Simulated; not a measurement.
# NiS2 (Pa-3): magnetic orders compared

Which of a few magnetic orders of NiS2 (Pa-3) is lowest at one geometry?

Program: an electronic-structure code. Level of theory: DFT r²SCAN, scalar-relativistic, plane waves, PAW. These are calculated values, not measurements.

### 1 The starting structure

The structure is cubic, space group Pa-3 (No. 205). Conventional cell: a = 5.701 Å, b = 5.701 Å, c = 5.701 Å, α = 90.00°, β = 90.00°, γ = 90.00°. Ni (site symmetry -3) is surrounded by 6 S at 2.41 Å. S (site symmetry 3) has 1 S at 2.08 Å and 3 Ni at 2.41 Å as nearest neighbours.

Coordinates:

```
CELL_PARAMETERS angstrom
5.70117 0.00000 0.00000
0.00000 5.70117 0.00000
0.00000 0.00000 5.70117
ATOMIC_POSITIONS crystal
Ni 0.00000 0.00000 0.00000
Ni 0.50000 0.00000 0.50000
Ni 0.50000 0.50000 0.00000
Ni 0.00000 0.50000 0.50000
S 0.39481 0.39481 0.39481
S 0.10519 0.60519 0.89481
S 0.89481 0.10519 0.60519
S 0.60519 0.89481 0.10519
S 0.60519 0.60519 0.60519
S 0.89481 0.39481 0.10519
S 0.10519 0.89481 0.39481
S 0.39481 0.10519 0.89481
```

An earlier run at r²SCAN left this cell at 15.442 Å³/atom and -0.05 GPa (4×4×4 mesh).

### 2 Ferrimagnetic, in the cell as typed

input.yaml reads:

```yaml
crystal:
  lattice:
    - [5.7011708673, 0.0, 0.0]
    - [0.0, 5.7011708673, 0.0]
    - [0.0, 0.0, 5.7011708673]
  atoms:
    - { symbol: Ni, position: [0.0, 0.0, 0.0], spin: 4.0 }
    - { symbol: Ni, position: [0.5, 0.0, 0.5], spin: 4.0 }
    - { symbol: Ni, position: [0.5, 0.5, 0.0], spin: 4.0 }
    - { symbol: Ni, position: [0.0, 0.5, 0.5], spin: -4.0 }
    - { symbol: S, position: [0.3948120593, 0.3948120593, 0.3948120593] }
    - { symbol: S, position: [0.1051879407, 0.6051879407, 0.8948120593] }
    - { symbol: S, position: [0.8948120593, 0.1051879407, 0.6051879407] }
    - { symbol: S, position: [0.6051879407, 0.8948120593, 0.1051879407] }
    - { symbol: S, position: [0.6051879407, 0.6051879407, 0.6051879407] }
    - { symbol: S, position: [0.8948120593, 0.3948120593, 0.1051879407] }
    - { symbol: S, position: [0.1051879407, 0.8948120593, 0.3948120593] }
    - { symbol: S, position: [0.3948120593, 0.1051879407, 0.8948120593] }
basis:
  ecutwfc: 500
  ecutrho_ratio: 4
kpoints:
  mp_grid: { grid: [4, 4, 4] }
hamiltonian:
  xc: r2scan
scf:
  occupations: { method: gaussian, width: 0.05 }
  lower_state_search: "off"
output:
  forces: true
  stress: true
  eigenvalues: true
  populations: true
magnetization:
  spin_polarized: true
```

Command:

```console
$ dft run input.yaml --threads 8 --pin off --max-ram 22528MiB --backend cpu --events-out ev --progress --plain --runs-dir out
```

The program printed:

```text
Warning: RAYON_NUM_THREADS=8 ignored (pool sized by the plan → 8); use --threads N
Engine: dft, aarch64-unknown-linux-gnu
Pseudopotentials: kind: paw
Pseudopotential: Ni, paw, valence charge 18, recommended cutoff 500 eV (meta_gga), Ni.paw
Pseudopotential: S, paw, valence charge 6, recommended cutoff 500 eV (meta_gga), S.paw
Functional definition: r2SCAN
  parameter k0 = 0.174
  parameter k1 = 0.065
  parameter a1 = 4.9479
  exchange = r2scan_x(k0 = k0, k1 = k1, a1 = a1)
  correlation = r2scan_c
Crystal: 12 atoms, lattice volume = 185.307 Å³
Basis set: ecut = 500 eV, 4729 PW (Γ), exchange–correlation on 180×180×180 points (64 copies of the dense FFT grid, shifted against one another)
Bands: 82, of which v1, the nominal top of the filled ones, is band 60 counted from 1 (59 counted from 0)
Symmetry: 6 space group operations
Space group: R-3 (ITA 148), of the structure as read, at distance tolerance 5.7e-5 Å
Magnetic group: BNS 148.17 (UNI 1247), of the structure as read, at distance tolerance 5.7e-5 Å
k-points: 14 of 64
Non-local potential: Ni, projectors of the file, l = 0: 3, l = 1: 2, l = 2: 3, l = 3: 1
Non-local potential: S, projectors of the file, l = 0: 2, l = 1: 2, l = 2: 2
PAW form: soft (Blöchl's): semilocal exchange-correlation on the pseudo side does not see the compensation charge
PAW frozen core: Ni, regenerated for the run's functional (the file was generated under x = pbe(κ = 0.804, μ = 0.2195149727645171), c = pbe(β = 0.06672455060314922))
PAW frozen core: S, regenerated for the run's functional (the file was generated under x = pbe(κ = 0.804, μ = 0.2195149727645171), c = pbe(β = 0.06672455060314922))
PAW one-centre angular grid: Ni, 590 points (default); XC on 160 Gauss nodes
PAW one-centre angular grid: S, 302 points (default); XC on 160 Gauss nodes
Initial density: superposition of atomic densities (chi_scale 0.1, normalization cell, long waves kept (reshape's long-wave potential 0.00 eV rms))
Starting moments: Σ|m| = 16 μB on 4 of 12 sites
Initial wavefunctions: pseudopotential atomic-orbital guess
Functional: x = r2scan, c = r2scan; τ floored in thin density (d = 2e-4 eV/Å³)
SCF iter   1: F=-30611.483346 eV  HF=-30625.444656 eV  |F-HF|=1.40e1  |Δ(HF+E_count)|=         —  Δρ=2.26e-1 (↑1.58e-1 ↓2.26e-1)  dr2=2.95e1  dr2_τ=5.80e-1  dr2_m=5.72e1  M=2.322 μB ∫|m|=5.154 μB  β_m=0.30  ethr=3.10e-3  ⟨swp⟩=5.9  Hψ=9035  notcnv=0  defer=64
preconditioner: auto → Kerker (q_TF=auto, 2.538 Å⁻¹)  [metal: Δε(μ)=0.029 eV  Ē_g=11.313 eV  σ=0.050 eV  W_gap=0.31  n_scr=56 (ndim 8)  ℏωp=25.6 eV  f_vac=0.000  D(μ)=5.40/eV (n_scr^D=32)]
spin=Collinear: Kerker preconditioning applied to the charge; magnetization (m = ρ↑ − ρ↓) channel mixes plain (no charge-response kernel on spin).
SCF iter   2: F=-30631.038607 eV  HF=-30627.888879 eV  |F-HF|=3.15e0  |Δ(HF+E_count)|=    2.44e0  Δρ=1.11e-1 (↑1.11e-1 ↓9.26e-2)  dr2=2.45e0  dr2_τ=8.88e-2  dr2_m=1.66e1  M=3.793 μB ∫|m|=6.893 μB  β_m=0.30  ethr=3.10e-3  ⟨swp⟩=3.1  Hψ=4785  notcnv=0  defer=392  κ⁻¹=1.0e0(r=1)
SCF iter   3: F=-30631.433464 eV  HF=-30630.299697 eV  |F-HF|=1.13e0  |Δ(HF+E_count)|=    2.41e0  Δρ=8.95e-2 (↑7.24e-2 ↓8.95e-2)  dr2=2.43e0  dr2_τ=6.02e-2  dr2_m=1.06e1  M=3.514 μB ∫|m|=6.633 μB  β_m=0.30  ethr=2.04e-3  ⟨swp⟩=2.4  Hψ=3499  notcnv=0  defer=392  κ⁻¹=2.6e-2(r=2)
SCF iter   4: F=-30632.234733 eV  HF=-30631.357343 eV  |F-HF|=8.77e-1  |Δ(HF+E_count)|=    1.06e0  Δρ=5.74e-2 (↑5.58e-2 ↓5.74e-2)  dr2=9.11e-1  dr2_τ=2.70e-2  dr2_m=5.18e0  M=3.625 μB ∫|m|=6.714 μB  β_m=0.30  ethr=2.02e-3  ⟨swp⟩=2.0  Hψ=2614  notcnv=0  defer=392  κ⁻¹=6.2e-3(r=3)
SCF iter   5: F=-30632.198597 eV  HF=-30632.005630 eV  |F-HF|=1.93e-1  |Δ(HF+E_count)|=   6.48e-1  Δρ=3.71e-2 (↑3.71e-2 ↓2.70e-2)  dr2=6.89e-1  dr2_τ=1.52e-2  dr2_m=1.59e0  M=3.977 μB ∫|m|=7.252 μB  β_m=0.30  ethr=7.59e-4  ⟨swp⟩=3.3  Hψ=3718  notcnv=0  defer=392  κ⁻¹=1.3e-4(r=4)
SCF iter   6: F=-30632.541532 eV  HF=-30632.322295 eV  |F-HF|=2.19e-1  |Δ(HF+E_count)|=   3.17e-1  Δρ=3.15e-2 (↑2.70e-2 ↓3.15e-2)  dr2=1.11e-1  dr2_τ=1.13e-2  dr2_m=1.43e0  M=3.729 μB ∫|m|=6.899 μB  β_m=0.30  ethr=5.74e-4  ⟨swp⟩=2.5  Hψ=3228  notcnv=0  defer=392  κ⁻¹=9.4e-5(r=5)
SCF iter   7: F=-30632.638411 eV  HF=-30632.472850 eV  |F-HF|=1.66e-1  |Δ(HF+E_count)|=   1.51e-1  Δρ=2.23e-2 (↑1.91e-2 ↓2.23e-2)  dr2=3.32e-2  dr2_τ=4.24e-3  dr2_m=7.24e-1  M=3.765 μB ∫|m|=6.936 μB  β_m=1.20  ethr=9.28e-5  ⟨swp⟩=2.0  Hψ=3190  notcnv=0  defer=392
Mixer restart at iter 7: flushing history
spin-set hold released at iteration 7 (site moments contracting): the magnetisation degrees of freedom join the quasi-Newton model from the next iteration; the mixer history was flushed
SCF iter   8: F=-30632.657631 eV  HF=-30632.160977 eV  |F-HF|=4.97e-1  |Δ(HF+E_count)|=   3.12e-1  Δρ=6.03e-3 (↑4.64e-3 ↓6.03e-3)  dr2=4.23e-3  dr2_τ=5.15e-4  dr2_m=4.78e-2  M=3.916 μB ∫|m|=7.193 μB  β_m=1.20  ethr=2.77e-5  ⟨swp⟩=2.1  Hψ=4059  notcnv=0  defer=392  κ⁻¹=1.0e0(r=1)
SCF iter   9: F=-30632.675878 eV  HF=-30632.495986 eV  |F-HF|=1.80e-1  |Δ(HF+E_count)|=   3.35e-1  Δρ=1.19e-3 (↑8.40e-4 ↓1.19e-3)  dr2=3.16e-3  dr2_τ=3.29e-5  dr2_m=8.15e-4  M=3.918 μB ∫|m|=7.185 μB  β_m=1.20  ethr=3.53e-6  ⟨swp⟩=2.0  Hψ=4315  notcnv=0  defer=392  κ⁻¹=4.2e-3(r=2)
[... 3 lines left out ...]
SCF iter  13: F=-30632.692729 eV  HF=-30632.690305 eV  |F-HF|=2.42e-3  |Δ(HF+E_count)|=   2.04e-3  Δρ=2.46e-4 (↑1.81e-4 ↓2.46e-4)  dr2=8.02e-5  dr2_τ=5.77e-7  dr2_m=3.39e-5  M=3.916 μB ∫|m|=7.042 μB  β_m=1.20  ethr=1.79e-7  ⟨swp⟩=2.0  Hψ=3888  notcnv=0  defer=392  κ⁻¹=6.5e-6(r=6)
SCF iter  14: F=-30632.692901 eV  HF=-30632.692470 eV  |F-HF|=4.31e-4  |Δ(HF+E_count)|=   2.16e-3  Δρ=2.12e-4 (↑1.40e-4 ↓2.12e-4)  dr2=1.18e-4  dr2_τ=3.33e-7  dr2_m=2.00e-5  M=3.918 μB ∫|m|=7.058 μB  β_m=1.20  ethr=6.68e-8  ⟨swp⟩=2.1  Hψ=3637  notcnv=0  defer=392  κ⁻¹=4.2e-6(r=7)
SCF iter  15: F=-30632.692928 eV  HF=-30632.692710 eV  |F-HF|=2.18e-4  |Δ(HF+E_count)|=   2.40e-4  Δρ=1.75e-4 (↑1.17e-4 ↓1.75e-4)  dr2=8.87e-5  dr2_τ=2.54e-7  dr2_m=1.19e-5  M=3.919 μB ∫|m|=7.060 μB  β_m=1.20  ethr=6.68e-8  ⟨swp⟩=2.1  Hψ=3353  notcnv=0  defer=392  κ⁻¹=6.3e-8(r=8)
SCF iter  16: F=-30632.692960 eV  HF=-30632.692830 eV  |F-HF|=1.30e-4  |Δ(HF+E_count)|=   1.20e-4  Δρ=5.86e-5 (↑4.81e-5 ↓5.86e-5)  dr2=1.21e-5  dr2_τ=2.74e-8  dr2_m=1.72e-6  M=3.919 μB ∫|m|=7.061 μB  β_m=1.20  ethr=6.68e-8  ⟨swp⟩=2.4  Hψ=3583  notcnv=0  defer=392  κ⁻¹=3.1e-7(r=8)
SCF iter  17: F=-30632.692974 eV  HF=-30632.692960 eV  |F-HF|=1.34e-5  |Δ(HF+E_count)|=   1.30e-4  Δρ=1.51e-5 (↑1.51e-5 ↓1.44e-5)  dr2=9.56e-7  dr2_τ=3.87e-9  dr2_m=1.81e-8  M=3.919 μB ∫|m|=7.063 μB  β_m=1.20  ethr=1.01e-8  ⟨swp⟩=2.0  Hψ=3612  notcnv=0  defer=392  κ⁻¹=1.3e-5(r=8)
SCF iter  18: F=-30632.692975 eV  HF=-30632.692969 eV  |F-HF|=5.79e-6  |Δ(HF+E_count)|=   8.58e-6  Δρ=1.33e-5 (↑1.05e-5 ↓1.33e-5)  dr2=6.20e-7  dr2_τ=2.43e-9  dr2_m=9.55e-9  M=3.919 μB ∫|m|=7.063 μB  β_m=1.20  ethr=7.97e-10  ⟨swp⟩=2.0  Hψ=3591  notcnv=0  defer=392  κ⁻¹=1.3e-5(r=8)
SCF iter  19: F=-30632.692975 eV  HF=-30632.692974 eV  |F-HF|=1.25e-6  |Δ(HF+E_count)|=   5.07e-6  Δρ=3.00e-6 (↑3.00e-6 ↓2.81e-6)  dr2=3.10e-8  dr2_τ=3.38e-10  dr2_m=5.16e-9  M=3.919 μB ∫|m|=7.064 μB  β_m=1.20  ethr=8.33e-11  ⟨swp⟩=10.3  Hψ=13754  notcnv=0  κ⁻¹=2.2e-6(r=8)
SCF iter  20: F=-30632.692975 eV  HF=-30632.692974 eV  |F-HF|=1.49e-6  |Δ(HF+E_count)|=   2.38e-7  Δρ=2.96e-6 (↑2.96e-6 ↓2.58e-6)  dr2=1.98e-8  dr2_τ=2.17e-10  dr2_m=6.02e-9  M=3.919 μB ∫|m|=7.065 μB  β_m=1.20  ethr=2.58e-11  ⟨swp⟩=3.9  Hψ=6018  notcnv=0  κ⁻¹=1.1e-5(r=8)
SCF iter  21: F=-30632.692975 eV  HF=-30632.692975 eV  |F-HF|=5.29e-7  |Δ(HF+E_count)|=   1.09e-6  Δρ=1.86e-6 (↑1.86e-6 ↓1.62e-6)  dr2=7.04e-9  dr2_τ=8.30e-11  dr2_m=1.80e-9  M=3.919 μB ∫|m|=7.064 μB  β_m=1.20  ethr=1.65e-11  ⟨swp⟩=4.1  Hψ=7307  notcnv=0  κ⁻¹=1.1e-5(r=8)
SCF iter  22: F=-30632.692975 eV  HF=-30632.692975 eV  |F-HF|=5.42e-8  |Δ(HF+E_count)|=   5.23e-7  Δρ=1.02e-6 (↑1.02e-6 ↓9.56e-7)  dr2=2.05e-9  dr2_τ=3.08e-11  dr2_m=5.89e-11  M=3.919 μB ∫|m|=7.064 μB  ethr=5.86e-12  ⟨swp⟩=4.9  Hψ=8661  notcnv=0
SCF 1 converged in 22 iterations: F = -30632.692975 eV  dr2 = 2.05e-9
this state was not tested for a lower state beside it, because the mixer in use, unlike msr1, does not test its closes by its own steps (another_mixer; see scf.mixing.algorithm and scf.lower_state_search)
SCF converged after 22 iterations
Magnetization: 3.9192 μB (61.9596 up, 58.0404 down)
Absolute magnetization: 7.0637 μB (∫|ρ↑−ρ↓|, with the PAW one-centre terms)
Spin contamination: 1.6958 ħ² per cell (⟨S²⟩ above its minimum at these occupations)
Per-site moments (μB) at R_I (Å): [(1.36652779568093, 0.9922127504128535), (1.3665277956809283, 0.9922127504128536), (1.3665277956809303, 0.9922127504128536), (-1.2802322582354697, 0.9922127504128536), (0.061992477019894986, 0.8569284981200092), (0.06199247701989508, 0.8569284981200089), (0.061992477019895034, 0.8569284981200089), (0.1640858041809003, 0.8569284981200089), (0.06199247701989526, 0.8569284981200092), (0.0619924770198951, 0.8569284981200089), (0.061992477019894916, 0.8569284981200089), (0.16408580418090016, 0.8569284981200089)]
Free energy (F): -30632.692975 eV
Harris-Foulkes:  -30632.692975 eV  (|F-HF|=5.42e-8)
Internal energy: -30632.690248 eV  (E = F + TS)
E sigma→0 (E₀):  -30632.691612 eV
Entropy (-TS):   -0.002727 eV (-0.227 meV/atom)
Fermi energy:    10.975486 eV
--- Per-component energies (eV) ---
  E_band       = -1705.347840
  E_kinetic    = 1969.833226
  E_local      = -19875.627981  (includes V_loc(G=0)·N_el)
  E_nonlocal   = 2803.531861
  E_hartree    = 8418.244271
  E_xc         = -1044.553597
  E_vxc        = -1214.505952  (∫ρ·V_xc dr)
  E_paw        = -11460.794531  (= ΣΔE_a)
  E_vpaw       = -2292.476875  (= ΣTr[D̂ρ^β])
  E_aug_tail   = 0.000979  (compensation charges beyond the density's cutoff)
  E_vtau       = 67.409698  (kinetic-family band-sum trace: ∫τ·v_τ [+ j·A + Jᵃ·Aᵃ] dr)
  E_ewald      = -11441.246068
  E_core_change = -2.078408  (= ΣΔE_core)
  E_smearing   = -0.002727  (= −TS)
  E_closure    = -0.000000  (closes the sum)
  Σ components = -30632.692975   (vs F -30632.692975, Δ=0.00e0)
--- Forces (eV/Å), atoms counted from 1 ---
  atom   1  Ni     0.00000000    -0.00000000    -0.00000000
  atom   2  Ni     0.00000000    -0.00000000     0.00000000
  atom   3  Ni     0.00000000    -0.00000000     0.00000000
  atom   4  Ni     0.00000000    -0.00000000    -0.00000000
  atom   5  S     -0.08065055     0.03814097     0.01979754
  atom   6  S     -0.03814097    -0.01979754    -0.08065055
  atom   7  S      0.01979754     0.08065055    -0.03814097
  atom   8  S      0.03707417    -0.03707417     0.03707417
  atom   9  S      0.08065055    -0.03814097    -0.01979754
  atom  10  S      0.03814097     0.01979754     0.08065055
  atom  11  S     -0.01979754    -0.08065055     0.03814097
  atom  12  S     -0.03707417     0.03707417    -0.03707417
  max |Σ_I F_I| component: 1.39e-17 eV/Å
--- Stress (GPa, compression-positive) ---
       -0.281673      -0.136796       0.136814
       -0.136814      -0.281673      -0.136796
        0.136796      -0.136814      -0.281673
  P = ⅓ Tr σ = -0.2817 GPa (-2.817 kbar)
--- Band table (eV; the first three rows and the last of 28) ---
[... 4 lines left out ...]
--- Löwdin populations: 12 sites ---
  site symbol       q [e]    m [muB]
     0     Ni     17.1710     1.2813
     1     Ni     17.1710     1.2813
     2     Ni     17.1710     1.2813
     3     Ni     17.1824    -1.2228
     4      S      6.2732     0.1152
     5      S      6.2732     0.1152
     6      S      6.2732     0.1152
     7      S      6.2844     0.3103
     8      S      6.2732     0.1152
     9      S      6.2732     0.1152
    10      S      6.2732     0.1152
    11      S      6.2844     0.3103
  spilling = 0.009139 (of n_electrons = 120.000000)
```

Wall time 26 s (8 threads of Arm Neoverse V1, shared host); peak memory 1.7 GiB.

Read off: volume 15.442 Å³/atom, pressure -0.28 GPa, metallic, moments in the atoms' spheres Ni 1.37, -1.28; S 0.06, 0.16 μB.


[end of part 1 of 3]
